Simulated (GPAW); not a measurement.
Input of a GPAW 26.7.0 run:

Contents of run.py:

```python
from ase import Atoms
from ase.filters import FrechetCellFilter
from ase.io import write
from ase.optimize import BFGS
from gpaw import GPAW, PW, setup_paths

setup_paths.insert(0, '.')

atoms = Atoms(['Te', 'Nb'],
              cell=[[3.7029743866, 0.0, 0.0],
                    [-1.8514871933, 3.2068698884, 0.0],
                    [0.0, 0.0, 3.694211]],
              scaled_positions=[[0.6666666667, 0.3333333333, 0.0],
                                [0.0, 0.0, 0.5]],
              pbc=True)

calc = GPAW(mode=PW(600),
            xc='PBEsol',
            kpts={'size': (7, 7, 6), 'gamma': True},
            occupations={'name': 'fermi-dirac', 'width': 0.05},
            nbands=20,
            convergence={'density': 1e-05, 'forces': 0.0001},
            maxiter=150,
            txt='gpaw.txt')
atoms.calc = calc
opt = BFGS(FrechetCellFilter(atoms), trajectory='relax.traj', logfile='-')
done = opt.run(fmax=0.02, steps=60)
calc.write('gs.gpw')
write('result.traj', atoms)
print('Converged:', done)
print('Cell:', atoms.cell.cellpar().round(4))
print('Volume:', round(atoms.get_volume(), 4))
print(atoms.get_scaled_positions().round(5))
```

Potentials or basis: PAW data sets generated in the run's folder for this functional, pw.

Command:

```bash
$ gpaw-setup -f PBEsol Nb Te
$ OMP_NUM_THREADS=1 python run.py
```

Task: Estimate the relaxed cell.

Result: a = 3.629 Å, b = 3.629 Å, c = 3.656 Å, α = 90.00°, β = 90.00°, γ = 120.00°.

Task: What does it give for the band gap on the k mesh?

Result: None (metal or under the smearing width).

Task: Predict the relaxed volume.

Result: 20.84 Å³/atom.

Final structure:
```
Te Nb
1.0
     3.62853    0.00000    0.00000
    -1.81427    3.14240    0.00000
     0.00000    0.00000    3.65622
Te Nb
1 1
Direct
  0.66667 0.33333 0.00000
  0.00000 0.00000 0.50000
```

Caveat: the real-space grid changes only in steps as the cell moves. The run has no spin-orbit coupling, so splittings on Te are missing.

The PBEsol cell relaxation behind this (2 atoms in its input) needed 90 s (wall time) on one thread of Arm Neoverse V2. The host was shared with other jobs, which can slow a run.
